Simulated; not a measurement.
# ThTe: pressure against volume, part 2 of 2

How stiff is ThTe, and at what volume does the pressure vanish? The cell is scaled evenly, atoms carried along, and solved with LAPW, PAW and all-electron datasets made for the crystal.

DFT PBE; a database cell (COD). «Crystal datasets» are all-electron PAW datasets made for this crystal.

## Step 7: Volume × 1.03, LAPW

input.yaml reads:

```yaml
crystal:
  lattice:
    - [3.8648935535, 0.0, 0.0]
    - [0.0, 3.8648935535, 0.0]
    - [0.0, 0.0, 3.8648935535]
  atoms:
    - { symbol: Th, position: [0.0, 0.0, 0.0] }
    - { symbol: Te, position: [0.5, 0.5, 0.5] }
kpoints:
  mp_grid: { grid: [11, 11, 11] }
scf:
  occupations: { method: fermi_dirac, width: 0.05 }
hamiltonian:
  xc: pbe
  pseudopotentials: { kind: all_electron, lapw: { basis_error: 0.00025 } }
output:
  forces: true
  stress: true
  eigenvalues: true
```

Log, shortened:

```text
LAPW: plane waves up to 6.815 Å⁻¹, error target 2.5e-4 eV per atom; small_component_spin mean_spin; Te in spheres of 1.681 Å, 24 of its electrons in bands, Dirac shells []; Th in spheres of 1.666 Å, 30 of its electrons in bands, Dirac shells []
[...]
Pseudopotentials: kind: all_electron
Pseudopotential: Th, LAPW, valence charge 30, Koelling and Harmon's equation, gaussian nucleus
Pseudopotential: Te, LAPW, valence charge 24, Koelling and Harmon's equation, gaussian nucleus
Functional definition: PBE
[...]
Crystal: 2 atoms, lattice volume = 57.731 Å³
Basis set: ecut = 176.9459206242571 eV, 305 PW (Γ), exchange–correlation at level 2
Bands: 33, of which v1, the nominal top of the filled ones, is band 27 counted from 1 (26 counted from 0)
Symmetry: 48 space group operations
Space group: Pm-3m (ITA 221), of the structure as read, at distance tolerance 3.9e-5 Å
k-points: 56 of 1331
[...]
SCF iter   1: F=—  HF=-904189.388454 eV  |F-HF|=—  |Δ(HF+E_count)|=         —  Δρ=9.25e-3  dr2=6.51e-2  ethr=1.20e-4  ⟨swp⟩=3.0  Hψ=12518  notcnv=0
[...]
the basis was enlarged: its passes take 1.2 MiB over the memory plan, 1 of 1 planned eigensolver slots
[...]
SCF iter  10: F=-904189.344342 eV  HF=-904189.344342 eV  |F-HF|=4.66e-10  |Δ(HF+E_count)|=   3.66e-8  Δρ=4.36e-6  dr2=1.14e-8  ethr=3.02e-10  ⟨swp⟩=2.9  Hψ=5993  notcnv=0
[...]
SCF converged after 10 iterations
Free energy (F): -904189.344342 eV
[...]
E sigma→0 (E₀):  -904189.339094 eV
Entropy (-TS):   -0.010495 eV (-5.248 meV/atom)
Fermi energy:    19.423840 eV
[...]
--- Forces (eV/Å), atoms counted from 1 ---
  atom   1  Th    -0.00000000     0.00000000     0.00000000
  atom   2  Te     0.00000000     0.00000000     0.00000000
[...]
--- Stress (GPa, compression-positive) ---
       -0.675536      -0.000000       0.000000
       -0.000000      -0.675536       0.000000
        0.000000       0.000000      -0.675536
  P = ⅓ Tr σ = -0.6755 GPa (-6.755 kbar)
--- Band table (eV; the first three rows and the last of 56) ---
[...]
```

Run time: 16 s. Hardware: 1 thread, shared host.

In short: pressure -0.68 GPa; no gap.

## Step 8: Volume × 1.03, PAW

input.yaml: that of step 7 with these lines changed.

```diff
@@ -14,3 +14,3 @@
   xc: pbe
-  pseudopotentials: { kind: all_electron, lapw: { basis_error: 0.00025 } }
+  pseudopotentials: { kind: paw }
 output:
@@ -19 +19,2 @@
   eigenvalues: true
+  efg: { contact_densities: true }
```

Log, shortened:

```text
Te, Th: output.efg is read without spin–orbit coupling, which moves field gradients at and beside such atoms by some per cent and up to a factor of two; PAW files take it under magnetization.noncollinear and magnetization.spin_orbit
[...]
[... 4 set-up lines as earlier in the session ...]
[...]
Crystal: 2 atoms, lattice volume = 57.731 Å³
Basis set: ecut = 420 eV, 1141 PW (Γ), exchange–correlation on 54×54×54 points (8 copies of the dense FFT grid, shifted against one another)
Bands: 18, of which v1, the nominal top of the filled ones, is band 14 counted from 1 (13 counted from 0)
[... 2 set-up lines as earlier in the session ...]
k-points: 56 of 1331
[...]
  atom   1  Th    -0.00000000     0.00000000     0.00000000
  atom   2  Te     0.00000000    -0.00000000     0.00000000
[...]
--- Stress (GPa, compression-positive) ---
       -0.726007       0.000000       0.000000
       -0.000000      -0.726007       0.000000
        0.000000       0.000000      -0.726007
  P = ⅓ Tr σ = -0.7260 GPa (-7.260 kbar)
--- PAW observables at the nuclei: V_zz in 10²¹ V/m², potentials from the cell's mean, atoms counted from 1 ---
  atom   1  Th V_zz =    -0.000000   η = 0.0000   by run symmetry: forbidden
            electrostatic potential = -20419.764434 V   contact ρ = 31074712.124110 e/Å³
  atom   2  Te V_zz =    -0.000000   η = 0.0000   by run symmetry: forbidden
            electrostatic potential = -8655.507207 V   contact ρ = 1468704.710831 e/Å³
--- Band table (eV; the first three rows and the last of 56) ---
  k-point 0: bands = ["-25.0162", "-22.3364", "-22.3364", "-22.3364", "-22.3325", "-22.3325", "-2.6739", "-2.6739", "-2.6739", "2.1628", "13.1660", "13.1660", "13.1660", "13.1695", "13.1695", "16.4603", "16.4603", "16.4603"]
[...]
```

It took 5 s on 1 thread, shared host.

Result: pressure -0.73 GPa; no gap.

## Step 9: Volume × 1.06, LAPW

input.yaml reads:

```yaml
crystal:
  lattice:
    - [3.9020582714, 0.0, 0.0]
    - [0.0, 3.9020582714, 0.0]
    - [0.0, 0.0, 3.9020582714]
  atoms:
    - { symbol: Th, position: [0.0, 0.0, 0.0] }
    - { symbol: Te, position: [0.5, 0.5, 0.5] }
kpoints:
  mp_grid: { grid: [11, 11, 11] }
scf:
  occupations: { method: fermi_dirac, width: 0.05 }
hamiltonian:
  xc: pbe
  pseudopotentials: { kind: all_electron, lapw: { basis_error: 0.00025 } }
output:
  forces: true
  stress: true
  eigenvalues: true
```

Log, shortened:

```text
LAPW: plane waves up to 6.731 Å⁻¹, error target 2.5e-4 eV per atom; small_component_spin mean_spin; Te in spheres of 1.695 Å, 24 of its electrons in bands, Dirac shells []; Th in spheres of 1.684 Å, 30 of its electrons in bands, Dirac shells []
[...]
[... 4 set-up lines as earlier in the session ...]
[...]
Crystal: 2 atoms, lattice volume = 59.413 Å³
Basis set: ecut = 172.62947479559764 eV, 305 PW (Γ), exchange–correlation at level 2
Bands: 33, of which v1, the nominal top of the filled ones, is band 27 counted from 1 (26 counted from 0)
[... 2 set-up lines as earlier in the session ...]
k-points: 56 of 1331
[...]
SCF iter   1: F=—  HF=-904189.357364 eV  |F-HF|=—  |Δ(HF+E_count)|=         —  Δρ=8.71e-3  dr2=5.22e-2  ethr=9.64e-5  ⟨swp⟩=3.0  Hψ=12579  notcnv=0
[...]
the basis was enlarged: its passes take 1.3 MiB over the memory plan, 1 of 1 planned eigensolver slots
[...]
SCF iter  10: F=-904189.325491 eV  HF=-904189.325491 eV  |F-HF|=4.31e-9  |Δ(HF+E_count)|=   1.71e-8  Δρ=4.55e-6  dr2=1.16e-8  ethr=3.83e-10  ⟨swp⟩=2.6  Hψ=5961  notcnv=0
[...]
SCF converged after 10 iterations
Free energy (F): -904189.325491 eV
[...]
E sigma→0 (E₀):  -904189.320273 eV
Entropy (-TS):   -0.010436 eV (-5.218 meV/atom)
Fermi energy:    18.799776 eV
[...]
--- Forces (eV/Å), atoms counted from 1 ---
  atom   1  Th    -0.00000000     0.00000000     0.00000000
  atom   2  Te    -0.00000000     0.00000000    -0.00000000
[...]
--- Stress (GPa, compression-positive) ---
       -2.858225       0.000000       0.000000
        0.000000      -2.858225       0.000000
        0.000000       0.000000      -2.858225
  P = ⅓ Tr σ = -2.8582 GPa (-28.582 kbar)
--- Band table (eV; the first three rows and the last of 56) ---
[...]
```

It took 17 s on 1 thread, shared host.

Read from it: pressure -2.86 GPa; no gap.

## Step 10: Volume × 1.06, PAW

input.yaml: that of step 9 with these lines changed.

```diff
@@ -14,3 +14,3 @@
   xc: pbe
-  pseudopotentials: { kind: all_electron, lapw: { basis_error: 0.00025 } }
+  pseudopotentials: { kind: paw }
 output:
@@ -19 +19,2 @@
   eigenvalues: true
+  efg: { contact_densities: true }
```

Log, shortened:

```text
Te, Th: output.efg is read without spin–orbit coupling, which moves field gradients at and beside such atoms by some per cent and up to a factor of two; PAW files take it under magnetization.noncollinear and magnetization.spin_orbit
[...]
[... 4 set-up lines as earlier in the session ...]
[...]
Crystal: 2 atoms, lattice volume = 59.413 Å³
Basis set: ecut = 420 eV, 1189 PW (Γ), exchange–correlation on 54×54×54 points (8 copies of the dense FFT grid, shifted against one another)
Bands: 18, of which v1, the nominal top of the filled ones, is band 14 counted from 1 (13 counted from 0)
[... 2 set-up lines as earlier in the session ...]
k-points: 56 of 1331
[...]
  atom   1  Th    -0.00000000    -0.00000000    -0.00000000
  atom   2  Te    -0.00000000    -0.00000000    -0.00000000
[...]
--- Stress (GPa, compression-positive) ---
       -2.904606       0.000000       0.000000
        0.000000      -2.904606       0.000000
        0.000000       0.000000      -2.904606
  P = ⅓ Tr σ = -2.9046 GPa (-29.046 kbar)
--- PAW observables at the nuclei: V_zz in 10²¹ V/m², potentials from the cell's mean, atoms counted from 1 ---
  atom   1  Th V_zz =    +0.000000   η = 0.0000   by run symmetry: forbidden
            electrostatic potential = -20419.018265 V   contact ρ = 31074709.996818 e/Å³
  atom   2  Te V_zz =    -0.000000   η = 0.0000   by run symmetry: forbidden
            electrostatic potential = -8654.897797 V   contact ρ = 1468706.213590 e/Å³
--- Band table (eV; the first three rows and the last of 56) ---
  k-point 0: bands = ["-25.5936", "-22.8035", "-22.8035", "-22.8035", "-22.7999", "-22.7999", "-3.2435", "-3.2435", "-3.2435", "1.7999", "12.6691", "12.6691", "12.6691", "12.7643", "12.7643", "15.8123", "15.9142", "15.9142"]
[...]
```

Run time: 5.2 s. Hardware: 1 thread, shared host.

Read from it: pressure -2.90 GPa; no gap.

## Step 11: Volume × 1.06, crystal datasets

input.yaml: that of step 10 with these lines changed.

```diff
@@ -14,3 +14,3 @@
   xc: pbe
-  pseudopotentials: { kind: paw }
+  pseudopotentials: { kind: all_electron, datasets: crystal }
 output:
```

Log, shortened:

```text
[...]
band count auto-derived: 27 (N_el = 28.0; filled up to band 14; 18 by the electrons, moments and atoms)
Te, Th: output.efg is read without spin–orbit coupling, which moves field gradients at and beside such atoms by some per cent and up to a factor of two; PAW files take it under magnetization.noncollinear and magnetization.spin_orbit
[...]
[... 4 set-up lines as earlier in the session ...]
[...]
Crystal: 2 atoms, lattice volume = 59.413 Å³
Basis set: ecut = 280 eV, 619 PW (Γ), exchange–correlation on 48×48×48 points (8 copies of the dense FFT grid, shifted against one another)
[...]
Fermi energy:    18.799738 eV
[...]
  The terms above E_closure are by the made datasets' own strengths, without shells solved beside the bands.
--- Forces (eV/Å), atoms counted from 1 ---
  atom   1  Th    -0.00000000     0.00000000     0.00000000
  atom   2  Te     0.00000000    -0.00000000    -0.00000000
[...]
--- Stress (GPa, compression-positive) ---
       -2.858390      -0.000000       0.000000
       -0.000000      -2.858390       0.000000
        0.000000       0.000000      -2.858390
  P = ⅓ Tr σ = -2.8584 GPa (-28.584 kbar)
--- PAW observables at the nuclei: V_zz in 10²¹ V/m², potentials from the cell's mean, atoms counted from 1 ---
  atom   1  Th V_zz =    -0.000000   η = 0.0000   by run symmetry: forbidden
            electrostatic potential = -20419.275416 V   contact ρ = 31047173.035762 e/Å³
  atom   2  Te V_zz =    -0.000000   η = 0.0000   by run symmetry: forbidden
            electrostatic potential = -8654.878098 V   contact ρ = 1468547.339553 e/Å³
--- Band table (eV; the first three rows and the last of 56) ---
[... band rows left out ...]
[...]
```

Wall time 13 s (1 thread, shared host).

This run gives: pressure -2.86 GPa; no gap.

## Step 12: Fits

The rows at scale 1 come from earlier runs of the unscaled cell with the same settings.

| method | volume (Å³/atom) | F above the lowest (meV/atom) | pressure (GPa) |
| --- | --- | --- | --- |
| LAPW | 26.357 | 54.1 | 8.28 |
| LAPW | 27.184 | 20.4 | 4.86 |
| LAPW | 28.025 | 3.0 | 1.88 |
| LAPW | 28.866 | 0.0 | -0.68 |
| LAPW | 29.706 | 9.4 | -2.86 |
| PAW | 26.357 | 53.2 | 8.22 |
| PAW | 27.184 | 19.9 | 4.80 |
| PAW | 28.025 | 2.7 | 1.82 |
| PAW | 28.866 | 0.0 | -0.73 |
| PAW | 29.706 | 9.7 | -2.90 |
| crystal datasets | 26.357 | – | 8.28 |
| crystal datasets | 28.025 | – | 1.88 |
| crystal datasets | 29.706 | – | -2.86 |

## Step 13: What came out

This closing draws on all 2 parts.

| quantity | value |
| --- | --- |
| equilibrium volume (LAPW) | 28.631 Å³/atom |
| bulk modulus (LAPW) | 84 GPa |
| its pressure derivative (LAPW) | 4.3 |
| equilibrium volume (PAW) | 28.613 Å³/atom |
| bulk modulus (PAW) | 84 GPa |
| its pressure derivative (PAW) | 4.3 |

A third-order Birch-Murnaghan fit to the LAPW pressures puts zero pressure at 28.63 Å³/atom, +2.2 % from the given cell, with a bulk modulus of 84 GPa. PAW's volume lies -0.06 % and its modulus less than 0.1 % from LAPW's. No thermal or zero-point expansion is included. Spin-orbit coupling is left out, though the cell holds Th; in elements this heavy it can shift bands and gaps by tenths of an eV.
